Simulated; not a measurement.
# An interface of Au on GaN

Aim: for GaN, strain Au to the base's plane, then build the interface, and read its line-up and energy.

The COD entry's cell or inner coordinates are ideal or old and differ from later refinements, so a difference from it is no clean test against experiment.

Computed with an electronic-structure code (DFT PBE, scalar-relativistic, plane waves, PAW, unless a step's input says otherwise).

3 further runs of the same task are left out: 3 set aside as unsound or not needed.

## Step 1: The system as given

The structure is hexagonal, space group P6_3mc (No. 186). Conventional cell: a = 3.218 Å, b = 3.218 Å, c = 5.243 Å, α = 90.00°, β = 90.00°, γ = 120.00°. Around Ga (site symmetry 3m) lie 4 N at 1.97 to 1.98 Å. N (site symmetry 3m) is surrounded by 4 Ga at 1.97 to 1.98 Å.

As a file:

```xyz
4
Lattice="3.2184 0.0000 0.0000 -1.6092 2.7872 0.0000 0.0000 0.0000 5.2430" Properties=species:S:1:pos:R:3 pbc="T T T"
Ga    0.0000    1.8582   -0.0046
Ga    1.6092    0.9291    2.6170
N     0.0000    1.8582    1.9707
N     1.6092    0.9291    4.5922
```

This cell was relaxed beforehand with the same method: volume 11.76 Å³/atom, gap on the mesh 1.71 eV.

## Step 2: The film's bulk: Au

Relaxed beforehand at this level: -13149.3288 eV/atom, gap on the mesh none (metal).

```xyz
1
Lattice="0.0000 2.0790 2.0790 2.0790 0.0000 2.0790 2.0790 2.0790 0.0000" Properties=species:S:1:pos:R:3 pbc="T T T"
Au    0.0000    0.0000    0.0000
```


## Step 3: The film's bulk on the base's lattice

The (111) plane of Au is fitted to the (110) plane of GaN, a strain of +3.0 % along x and -5.2 % along y; the third vector and the atoms relax.

Contents of input.yaml:

```yaml
crystal:
  lattice:
    - [5.2430304776, 0.0, 0.0]
    - [0.0, 5.5744824281, 0.0]
    - [-1.7476768259, 0.0, 2.4359440333]
  atoms:
    - { symbol: Au, position: [0.0, 0.5, 0.0] }
    - { symbol: Au, position: [0.5, 0.75, 0.0] }
    - { symbol: Au, position: [0.0, 0.0, 0.0] }
    - { symbol: Au, position: [0.5, 0.25, 0.0] }
basis:
  ecutwfc: 420
kpoints:
  mp_grid: { grid: [7, 6, 14] }
hamiltonian:
  xc: pbe
scf:
  occupations: { method: gaussian, width: 0.1 }
output:
  forces: true
  stress: true
  eigenvalues: true
relax:
  adjacent_minimum: "off"
  f_tol: 0.01
  max_steps: 50
  cell: { fix: [a, b, gamma], stress_tol: 0.1 }
```

Launch:

```
dft run input.yaml --threads 4 --pin off --max-ram 10240MiB --backend cpu --events-out ev --progress --plain --runs-dir out
```

Standard output:

```text
Warning: RAYON_NUM_THREADS=4 ignored (pool sized by the plan → 4); use --threads N
Engine: dft, x86_64-unknown-linux-gnu
Pseudopotentials: kind: paw
Pseudopotential: Au, paw, valence charge 19, recommended cutoff 420 eV (normal), Au.paw
Functional definition: PBE
  parameter kappa = 0.804
  parameter beta = 0.06672455060314922
  exchange = pbe_x(kappa = kappa, mu = beta*pi^2/3)
  correlation = pbe_c(beta = beta)
Crystal: 4 atoms, lattice volume = 71.196 Å³
Basis set: ecut = 420 eV, 1387 PW (Γ), exchange–correlation on 72×80×48 points (8 copies of the dense FFT grid, shifted against one another)
Bands: 46, of which v1, the nominal top of the filled ones, is band 38 counted from 1 (37 counted from 0)
Symmetry: 16 space group operations
Space group: C2/m (ITA 12), of the structure as read, at distance tolerance 4.1e-5 Å
k-points: 200 of 588
Non-local potential: Au, projectors of the file, l = 0: 3, l = 1: 2, l = 2: 2, l = 3: 1
PAW form: soft (Blöchl's): semilocal exchange-correlation on the pseudo side does not see the compensation charge
PAW one-centre angular grid: Au, 590 points (default); XC on 64 Gauss nodes
Initial density: superposition of atomic densities (neutral atoms: chi_scale 0, normalization atom), corrected by the library's trained network
Initial wavefunctions: pseudopotential atomic-orbital guess
Functional: x = pbe(κ = 0.804, μ = 0.2195149727645171), c = pbe(β = 0.06672455060314922)
SCF iter   1: F=—  HF=-52597.260831 eV  |F-HF|=—  |Δ(HF+E_count)|=         —  Δρ=1.63e-3  dr2=3.80e-4  ethr=1.77e-3  ⟨swp⟩=6.0  Hψ=30093  notcnv=0  defer=157
preconditioner: auto → Kerker (q_TF=auto, 2.758 Å⁻¹)  [metal: Δε(μ)=0.002 eV  Ē_g=10.489 eV  σ=0.100 eV  W_gap=0.01  n_scr=24 (ndim 8)  ℏωp=29.2 eV  f_vac=0.000  D(μ)=1.14/eV (n_scr^D=4)]
SCF iter   2: F=—  HF=-52597.263865 eV  |F-HF|=—  |Δ(HF+E_count)|=   3.03e-3  Δρ=9.20e-4  dr2=1.29e-4  ethr=5.00e-7  ⟨swp⟩=2.9  Hψ=19979  notcnv=0  defer=181
SCF iter   3: F=—  HF=-52597.264229 eV  |F-HF|=—  |Δ(HF+E_count)|=   3.64e-4  Δρ=7.34e-5  dr2=2.28e-6  ethr=1.70e-7  ⟨swp⟩=2.0  Hψ=13033  notcnv=0  defer=181
SCF iter   4: F=—  HF=-52597.264228 eV  |F-HF|=—  |Δ(HF+E_count)|=   1.50e-6  Δρ=2.27e-5  dr2=2.76e-7  ethr=3.00e-9  ⟨swp⟩=2.3  Hψ=12303  notcnv=0  defer=181
iter 5 did not close the SCF: its close was put off for the readings that it lacked (scf_convergence_deferred on its scf_iter line)
SCF iter   5: F=-52597.264228 eV  HF=-52597.264228 eV  |F-HF|=7.17e-9  |Δ(HF+E_count)|=   5.67e-8  Δρ=5.43e-6  dr2=1.48e-8  ethr=3.63e-10  ⟨swp⟩=1.0  Hψ=8652  notcnv=0  defer=181
SCF iter   6: F=-52597.264228 eV  HF=-52597.264228 eV  |F-HF|=2.26e-10  |Δ(HF+E_count)|=   7.85e-9  Δρ=9.49e-7  dr2=5.52e-10  ethr=1.95e-11  ⟨swp⟩=6.2  Hψ=32536  notcnv=0
SCF 1 converged in 6 iterations: F = -52597.264228 eV  dr2 = 5.52e-10
relax step   1: F+E_penalty+E_count = -52597.26422782 eV  Δ(F+E_penalty+E_count) = +0.000e0 eV  max|allowed force component| = 6.245e-27 eV/Å  Δτ_max = 0.0000 Å  P = +2.119 GPa  Ω = 71.196 Å³  fix = [a, b, gamma]  reactions: a +0.126, b +5.688 GPa  (6 SCF iters, dr2 threshold 1.00e-7 eV, accepted)
Crystal: 4 atoms, lattice volume = 71.567 Å³
Initial density: handed on by an earlier stage of this run
Initial wavefunctions: those handed on with the density
iter 1 solved again at ethr=2.31e-7 eV; its pass at ethr=3.10e-3 eV (dr2=1.76e-4 eV) is discarded
SCF iter   1: F=—  HF=-52597.265211 eV  |F-HF|=—  |Δ(HF+E_count)|=         —  Δρ=7.52e-4  dr2=2.17e-4  ethr=2.31e-7  ⟨swp⟩=2.5  Hψ=44760  notcnv=0
preconditioner: auto → Kerker (q_TF=auto, 2.756 Å⁻¹)  [metal: Δε(μ)=0.022 eV  Ē_g=10.451 eV  σ=0.100 eV  W_gap=0.12  n_scr=24 (ndim 8)  ℏωp=29.1 eV  f_vac=0.000  D(μ)=1.16/eV (n_scr^D=4)]
SCF iter   2: F=—  HF=-52597.265186 eV  |F-HF|=—  |Δ(HF+E_count)|=   2.54e-5  Δρ=4.19e-4  dr2=6.24e-5  ethr=2.31e-7  ⟨swp⟩=1.0  Hψ=9200  notcnv=0
SCF iter   3: F=—  HF=-52597.265177 eV  |F-HF|=—  |Δ(HF+E_count)|=   8.84e-6  Δρ=5.47e-5  dr2=1.05e-6  ethr=8.22e-8  ⟨swp⟩=2.5  Hψ=14126  notcnv=0
SCF iter   4: F=-52597.265178 eV  HF=-52597.265178 eV  |F-HF|=2.59e-8  |Δ(HF+E_count)|=   5.50e-7  Δρ=1.19e-5  dr2=6.54e-8  ethr=5.26e-10  ⟨swp⟩=5.3  Hψ=34011  notcnv=0
SCF 2 converged in 4 iterations: F = -52597.265178 eV  dr2 = 6.54e-8
relax step   2: F+E_penalty+E_count = -52597.26517756 eV  Δ(F+E_penalty+E_count) = -9.497e-4 eV  max|allowed force component| = 1.275e-27 eV/Å  Δτ_max = 0.0000 Å  P = +1.379 GPa  Ω = 71.567 Å³  energy of the carried Pulay correction = -1.260e-4 eV  fix = [a, b, gamma]  reactions: a -0.535, b +5.082 GPa  (4 SCF iters, dr2 threshold 4.00e-7 eV, accepted)
Crystal: 4 atoms, lattice volume = 71.484 Å³
Basis set: ecut = 420 eV, 1385 PW (Γ), exchange–correlation on 72×80×48 points (8 copies of the dense FFT grid, shifted against one another)
iter 1 solved again at ethr=4.86e-7 eV; its pass at ethr=3.10e-3 eV (dr2=3.69e-4 eV) is discarded
SCF iter   1: F=—  HF=-52597.265915 eV  |F-HF|=—  |Δ(HF+E_count)|=         —  Δρ=3.80e-4  dr2=4.15e-5  ethr=4.86e-7  ⟨swp⟩=2.9  Hψ=39174  notcnv=0
preconditioner: auto → Kerker (q_TF=auto, 2.756 Å⁻¹)  [metal: Δε(μ)=0.015 eV  Ē_g=10.454 eV  σ=0.100 eV  W_gap=0.09  n_scr=24 (ndim 8)  ℏωp=29.1 eV  f_vac=0.000  D(μ)=1.09/eV (n_scr^D=4)]
SCF iter   2: F=—  HF=-52597.265918 eV  |F-HF|=—  |Δ(HF+E_count)|=   3.21e-6  Δρ=2.16e-4  dr2=1.36e-5  ethr=5.46e-8  ⟨swp⟩=1.5  Hψ=9601  notcnv=0
SCF iter   3: F=-52597.265916 eV  HF=-52597.265916 eV  |F-HF|=7.97e-9  |Δ(HF+E_count)|=   2.50e-6  Δρ=1.99e-5  dr2=2.04e-7  ethr=5.26e-10  ⟨swp⟩=4.1  Hψ=40325  notcnv=0
SCF 3 converged in 3 iterations: F = -52597.265916 eV  dr2 = 2.04e-7
relax step   3: F+E_penalty+E_count = -52597.26591571 eV  Δ(F+E_penalty+E_count) = -7.381e-4 eV  max|allowed force component| = 1.440e-26 eV/Å  Δτ_max = 0.0000 Å  P = +1.495 GPa  Ω = 71.484 Å³  energy of the carried Pulay correction = -1.001e-4 eV  fix = [a, b, gamma]  reactions: a -0.398, b +5.157 GPa  (3 SCF iters, dr2 threshold 4.00e-7 eV, accepted)
Crystal: 4 atoms, lattice volume = 71.310 Å³
iter 1 solved again at ethr=3.86e-7 eV; its pass at ethr=3.10e-3 eV (dr2=2.93e-4 eV) is discarded
SCF iter   1: F=—  HF=-52597.266251 eV  |F-HF|=—  |Δ(HF+E_count)|=         —  Δρ=8.86e-4  dr2=1.97e-4  ethr=3.86e-7  ⟨swp⟩=2.1  Hψ=45252  notcnv=0
preconditioner: auto → Resta (q_TF=auto, 2.757 Å⁻¹)  ε∞=8.7  [insulator: Δε(μ)=0.128 eV  Ē_g=10.480 eV  σ=0.100 eV  W_gap=0.62  n_scr=24 (ndim 8)  ℏωp=29.2 eV  f_vac=0.000  D(μ)=0.79/eV (n_scr^D=2)  ε∞_Penn≈8.7]
SCF iter   2: F=—  HF=-52597.266245 eV  |F-HF|=—  |Δ(HF+E_count)|=   6.37e-6  Δρ=4.95e-4  dr2=6.14e-5  ethr=2.60e-7  ⟨swp⟩=1.0  Hψ=9200  notcnv=0
SCF iter   3: F=—  HF=-52597.266244 eV  |F-HF|=—  |Δ(HF+E_count)|=   7.52e-7  Δρ=4.10e-5  dr2=6.04e-7  ethr=8.08e-8  ⟨swp⟩=2.4  Hψ=14176  notcnv=0
SCF iter   4: F=-52597.266244 eV  HF=-52597.266244 eV  |F-HF|=3.11e-8  |Δ(HF+E_count)|=   4.15e-7  Δρ=1.33e-5  dr2=7.10e-8  ethr=4.10e-10  ⟨swp⟩=5.2  Hψ=33720  notcnv=0
SCF 4 converged in 4 iterations: F = -52597.266244 eV  dr2 = 7.10e-8
relax step   4: F+E_penalty+E_count = -52597.26624437 eV  Δ(F+E_penalty+E_count) = -3.287e-4 eV  max|allowed force component| = 7.029e-28 eV/Å  Δτ_max = 0.0000 Å  P = +1.754 GPa  Ω = 71.310 Å³  energy of the carried Pulay correction = -4.626e-5 eV  fix = [a, b, gamma]  reactions: a -0.092, b +5.241 GPa  (4 SCF iters, dr2 threshold 3.12e-7 eV, accepted)
Crystal: 4 atoms, lattice volume = 71.362 Å³
iter 1 solved again at ethr=4.77e-8 eV; its pass at ethr=3.10e-3 eV (dr2=3.63e-5 eV) is discarded
SCF iter   1: F=—  HF=-52597.266494 eV  |F-HF|=—  |Δ(HF+E_count)|=         —  Δρ=4.35e-4  dr2=4.02e-5  ethr=4.77e-8  ⟨swp⟩=2.4  Hψ=44967  notcnv=0
preconditioner: auto → Kerker (q_TF=auto, 2.757 Å⁻¹)  [metal: Δε(μ)=0.076 eV  Ē_g=10.475 eV  σ=0.100 eV  W_gap=0.39  n_scr=24 (ndim 8)  ℏωp=29.2 eV  f_vac=0.000  D(μ)=0.93/eV (n_scr^D=4)]
SCF iter   2: F=—  HF=-52597.266503 eV  |F-HF|=—  |Δ(HF+E_count)|=   8.62e-6  Δρ=2.48e-4  dr2=1.39e-5  ethr=4.77e-8  ⟨swp⟩=1.0  Hψ=9200  notcnv=0
SCF iter   3: F=-52597.266503 eV  HF=-52597.266503 eV  |F-HF|=7.23e-8  |Δ(HF+E_count)|=   2.74e-7  Δρ=1.85e-5  dr2=1.13e-7  ethr=2.17e-10  ⟨swp⟩=4.3  Hψ=42096  notcnv=0
SCF 5 converged in 3 iterations: F = -52597.266503 eV  dr2 = 1.13e-7
relax step   5: F+E_penalty+E_count = -52597.26650314 eV  Δ(F+E_penalty+E_count) = -2.588e-4 eV  max|allowed force component| = 1.891e-27 eV/Å  Δτ_max = 0.0000 Å  P = +1.684 GPa  Ω = 71.362 Å³  energy of the carried Pulay correction = -6.145e-5 eV  fix = [a, b, gamma]  reactions: a -0.188, b +5.263 GPa  (3 SCF iters, dr2 threshold 1.65e-7 eV, accepted)
Basis set: ecut = 420 eV, 1385 PW (Γ), exchange–correlation on 72×80×40 points (8 copies of the dense FFT grid, shifted against one another)
Initial wavefunctions: pseudopotential atomic-orbital guess (no wavefunctions were taken with the density)
iter 1 solved again at ethr=3.28e-9 eV; its pass at ethr=3.10e-3 eV (dr2=2.49e-6 eV) is discarded
SCF iter   1: F=—  HF=-52597.266423 eV  |F-HF|=—  |Δ(HF+E_count)|=         —  Δρ=2.20e-4  dr2=9.77e-7  ethr=3.28e-9  ⟨swp⟩=4.2  Hψ=60014  notcnv=0
preconditioner: auto → Kerker (q_TF=auto, 2.757 Å⁻¹)  [metal: Δε(μ)=0.078 eV  Ē_g=10.474 eV  σ=0.100 eV  W_gap=0.40  n_scr=24 (ndim 8)  ℏωp=29.2 eV  f_vac=0.000  D(μ)=0.92/eV (n_scr^D=4)]
SCF iter   2: F=—  HF=-52597.266528 eV  |F-HF|=—  |Δ(HF+E_count)|=   1.04e-4  Δρ=1.12e-4  dr2=2.76e-7  ethr=1.28e-9  ⟨swp⟩=1.0  Hψ=9202  notcnv=0
SCF iter   3: F=—  HF=-52597.266560 eV  |F-HF|=—  |Δ(HF+E_count)|=   3.26e-5  Δρ=3.06e-6  dr2=4.18e-9  ethr=3.63e-10  ⟨swp⟩=1.0  Hψ=9200  notcnv=0
SCF iter   4: F=-52597.266560 eV  HF=-52597.266560 eV  |F-HF|=5.09e-11  |Δ(HF+E_count)|=   5.52e-9  Δρ=3.48e-7  dr2=6.33e-11  ethr=1.00e-12  ⟨swp⟩=3.9  Hψ=40709  notcnv=0
SCF 6 converged in 4 iterations: F = -52597.266560 eV  dr2 = 6.33e-11
relax step   6: F+E_penalty+E_count = -52597.26656044 eV  Δ(F+E_penalty+E_count) = -5.729e-5 eV  max|allowed force component| = 7.573e-29 eV/Å  Δτ_max = 0.0000 Å  P = +1.682 GPa  Ω = 71.362 Å³  fix = [a, b, gamma]  reactions: a -0.189, b +5.262 GPa  stress off target by 6.63e-2 GPa on what of the cell is left free  SCF on the basis re-selected at this cell (its energy is not comparable with the rows above)  (4 SCF iters)
basis re-selected at this cell: Δ(F+E_penalty+E_count) = -5.729e-5 eV, ΔP = -0.001 GPa vs the last step (what re-selecting the basis moved, of the pressure what is left beyond the Pulay correction that the steps carried, after the strain that the cell walked since its last selection, with what the two solves' SCF thresholds leave and, on support functions, any second-order correction that the steps lacked; it is no measure of the basis error at this ecutwfc). The dense FFT grid was sized anew with the basis: this SCF ran on 36×40×20 points, the steps before it on 36×40×24, so part of this shift can come from that change (see relax.cell in the input reference). This SCF's stress stands 6.63e-2 GPa from its target on what of the cell is left free (relax.cell.stress_tol is 1.00e-1 GPa) and its largest allowed force component is 7.57e-29 eV/Å (relax.f_tol is 1.00e-2 eV/Å): within both
SCF converged after 4 iterations
Free energy (F): -52597.266560 eV
Harris-Foulkes:  -52597.266560 eV  (|F-HF|=5.09e-11)
Internal energy: -52597.261935 eV  (E = F + TS)
E sigma→0 (E₀):  -52597.264248 eV
Entropy (-TS):   -0.004625 eV (-1.156 meV/atom)
Fermi energy:    19.416655 eV
--- Per-component energies (eV) ---
  E_band       = -907.255006
  E_kinetic    = 2417.328575
  E_local      = -7100.687011  (includes V_loc(G=0)·N_el)
  E_nonlocal   = 297.254929
  E_hartree    = 3012.411194
  E_xc         = -911.111493
  E_vxc        = -1099.675112  (∫ρ·V_xc dr)
  E_paw        = -38826.936148  (= ΣΔE_a)
  E_vpaw       = -1446.304141  (= ΣTr[D̂ρ^β])
  E_aug_tail   = 0.005652  (compensation charges beyond the density's cutoff)
  E_ewald      = -11485.527634
  E_smearing   = -0.004625  (= −TS)
  E_closure    = -0.000000  (closes the sum)
  Σ components = -52597.266560   (vs F -52597.266560, Δ=0.00e0)
--- Forces (eV/Å), atoms counted from 1 ---
  atom   1  Au     0.00000000     0.00000000     0.00000000
  atom   2  Au     0.00000000    -0.00000000    -0.00000000
  atom   3  Au     0.00000000     0.00000000     0.00000000
  atom   4  Au     0.00000000    -0.00000000    -0.00000000
  max |Σ_I F_I| component: 3.03e-28 eV/Å
--- Stress (GPa, compression-positive) ---
       -0.189929       0.000000       0.049806
       -0.000000       5.262044       0.000000
        0.049806       0.000000      -0.024925
  P = ⅓ Tr σ = 1.6824 GPa (16.824 kbar)
--- Band table (eV; the first three rows and the last of 200) ---
  k-point 0: bands = ["-85.8928", "-85.8824", "-85.8807", "-85.8807", "-37.4599", "-37.4599", "-37.4178", "-37.3214", "-37.3214", "-37.3124", "-37.3111", "-37.2656", "-37.2656", "-37.2606", "-37.2554", "-37.2485", "10.0056", "12.6007", "13.0366", "13.9405", "13.9405", "14.2418", "14.2418", "14.5284", "14.8536", "14.9724", "14.9724", "15.4094", "15.5476", "15.5476", "16.1167", "16.3527", "16.3527", "16.6270", "17.4628", "17.7223", "17.7431", "19.8731", "19.8731", "19.9446", "23.9841", "27.2404", "27.2404", "28.8289", "29.2385", "29.2385"]
  k-point 1: bands = ["-85.8924", "-85.8826", "-85.8806", "-85.8806", "-37.4613", "-37.4613", "-37.4134", "-37.3197", "-37.3197", "-37.3137", "-37.3108", "-37.2692", "-37.2692", "-37.2617", "-37.2610", "-37.2523", "10.1666", "12.6601", "13.1343", "13.7161", "13.7161", "14.4761", "14.4761", "14.5352", "14.7570", "14.7570", "14.8429", "15.4605", "15.7583", "15.7583", "16.1148", "16.5403", "16.5403", "16.6047", "17.2728", "17.3768", "17.6855", "19.8946", "19.8946", "20.0095", "24.4197", "26.7164", "26.7164", "28.4589", "29.8333", "29.8333"]
  k-point 2: bands = ["-85.8913", "-85.8830", "-85.8803", "-85.8803", "-37.4642", "-37.4642", "-37.4024", "-37.3194", "-37.3160", "-37.3160", "-37.3063", "-37.2828", "-37.2791", "-37.2791", "-37.2645", "-37.2570", "10.6256", "12.8068", "13.4347", "13.4379", "13.4379", "14.4619", "14.4619", "14.5322", "14.8331", "14.8787", "14.8787", "15.5826", "15.8910", "15.8910", "16.1519", "16.3387", "16.5704", "17.0699", "17.0776", "17.0776", "17.6120", "20.0167", "20.0167", "20.0702", "25.1355", "25.8276", "25.8276", "27.9724", "30.9245", "30.9245"]
  k-point 199: bands = ["-85.8856", "-85.8856", "-85.8825", "-85.8825", "-37.4079", "-37.4079", "-37.3843", "-37.3843", "-37.3291", "-37.3291", "-37.2880", "-37.2880", "-37.2836", "-37.2836", "-37.2651", "-37.2651", "12.3441", "12.3441", "13.3791", "13.3791", "14.4266", "14.4266", "14.8114", "14.8114", "14.8457", "14.8457", "15.1510", "15.1510", "15.3215", "15.3215", "15.7790", "15.7790", "16.3348", "16.3348", "17.0591", "17.0591", "17.2287", "17.2287", "18.9972", "18.9972", "26.7212", "26.7212", "29.7898", "29.7898", "31.6937", "31.6937"]
--- Relaxed structure (5 steps of the walk, 5 accepted, 1 SCFs on fresh bases) ---
  F+E_penalty+E_count = -52597.26656044 eV   max|allowed force component| = 7.573e-29 eV/Å   (the final SCF, on the basis selected at the relaxed cell)
  cell:  # Å, volume = 71.3623 Å³
    - [5.2426903896451345, -1.3762716628519494e-95, 0.05971655854964976]
    - [-1.4632762929068501e-95, 5.5744824281, 5.240369835010549e-32]
    - [-1.7198187848396371, 2.2899431106880617e-32, 2.4222104219741447]
  atoms:
    - { symbol: Au, position: [1.4348884442715073e-37, 0.5, 0.0] }
    - { symbol: Au, position: [0.5, 0.7500000000000001, 1.734723475976807e-18] }
    - { symbol: Au, position: [1.4348884442698057e-37, 2.1593147539121265e-36, 6.525304467998525e-55] }
    - { symbol: Au, position: [0.5, 0.25, 1.734723475976807e-18] }
```

Wall time 76 s (4 threads of Intel Xeon Platinum 8259CL at 2.50GHz (Skylake/Cascade Lake), shared host); peak memory 0.8 GiB.

Step by step:

| step | E - E(step 1) (eV/cell) | largest force component (eV/Å) | pressure (GPa) | volume (Å³) |
| --- | --- | --- | --- | --- |
| 1 | 0.0000 | 0.0000 | 2.12 | 71.20 |
| 2 | -0.0010 | 0.0000 | 1.38 | 71.57 |
| 3 | -0.0017 | 0.0000 | 1.50 | 71.48 |
| 4 | -0.0020 | 0.0000 | 1.75 | 71.31 |
| 5 | -0.0023 | 0.0000 | 1.68 | 71.36 |
| 6 | -0.0023 | 0.0000 | 1.68 | 71.36 |

Step 1 is the start. Step 6 repeats the geometry before it on a plane-wave basis chosen anew for that cell, so its energy need not be comparable with the rows above.

|  | before | after | change |
| --- | --- | --- | --- |
| a (Å) | 5.243 | 5.243 | 0.0 % |
| b (Å) | 5.574 | 5.574 | 0.0 % |
| c (Å) | 2.998 | 2.971 | -0.9 % |
| β (°) | 125.66 | 124.72 | -0.7 % |
| volume (Å³/atom) | 17.80 | 17.84 | +0.2 % |
| shortest distance (Å) | 2.787 | 2.787 | 0.0 % |
| space group (0.01 Å) | C2/m | Immm | changed |

Forces and stress were held to the start's 16 operations: a distortion of lower symmetry was not tested.

The pressure that remains comes from the held plane.

## Step 4: Single point of the strained film

Edit input.yaml of step 3 so:

```diff
@@ -2,5 +2,5 @@
   lattice:
-    - [5.2430304776, 0.0, 0.0]
+    - [5.2426903896, 0.0, 0.0597165585]
     - [0.0, 5.5744824281, 0.0]
-    - [-1.7476768259, 0.0, 2.4359440333]
+    - [-1.7198187848, 0.0, 2.422210422]
   atoms:
@@ -22,6 +22 @@
   eigenvalues: true
-relax:
-  adjacent_minimum: "off"
-  f_tol: 0.01
-  max_steps: 50
-  cell: { fix: [a, b, gamma], stress_tol: 0.1 }
```

Launch:

```
dft run input.yaml --threads 4 --pin off --max-ram 10240MiB --backend cpu --events-out ev --progress --plain --runs-dir out
```

Standard output (excerpt; [...] marks lines left out):

```text
Warning: RAYON_NUM_THREADS=4 ignored (pool sized by the plan → 4); use --threads N
[...]
[... 3 set-up lines as earlier in the session ...]
[...]
Crystal: 4 atoms, lattice volume = 71.362 Å³
Basis set: ecut = 420 eV, 1385 PW (Γ), exchange–correlation on 72×80×40 points (8 copies of the dense FFT grid, shifted against one another)
[...]
--- Forces (eV/Å), atoms counted from 1 ---
  atom   1  Au     0.00000000     0.00000000     0.00000000
  atom   2  Au     0.00000000     0.00000000    -0.00000000
  atom   3  Au     0.00000000     0.00000000     0.00000000
  atom   4  Au     0.00000000     0.00000000    -0.00000000
[...]
--- Stress (GPa, compression-positive) ---
       -0.189925       0.000000       0.049827
        0.000000       5.262032      -0.000000
        0.049827      -0.000000      -0.024939
  P = ⅓ Tr σ = 1.6824 GPa (16.824 kbar)
--- Band table (eV; the first three rows and the last of 200) ---
[...]
```

Wall time 13 s (4 threads of Intel Xeon Platinum 8259CL at 2.50GHz (Skylake/Cascade Lake), shared host); peak memory 0.74 GiB.

## Step 5: The interface cell

12 atoms of Au (111) lie on 20 atoms of GaN (110), repeated as a superlattice. The planes that meet are GaN and Au at one interface, GaN and Au at the other. The film is shifted by (0, 0) of the plane's vectors.

The stack as built. Its planes from the bottom up:

```csv
plane,atoms per cell,height over the lowest (Å)
1,Ga2N2,0.00
2,Ga2N2,1.61
3,Ga2N2,3.22
4,Ga2N2,4.83
5,Ga2N2,6.44
6,Au4,8.84
7,Au4,11.28
8,Au4,13.72
```

(Part 1 of 3 ends here.)
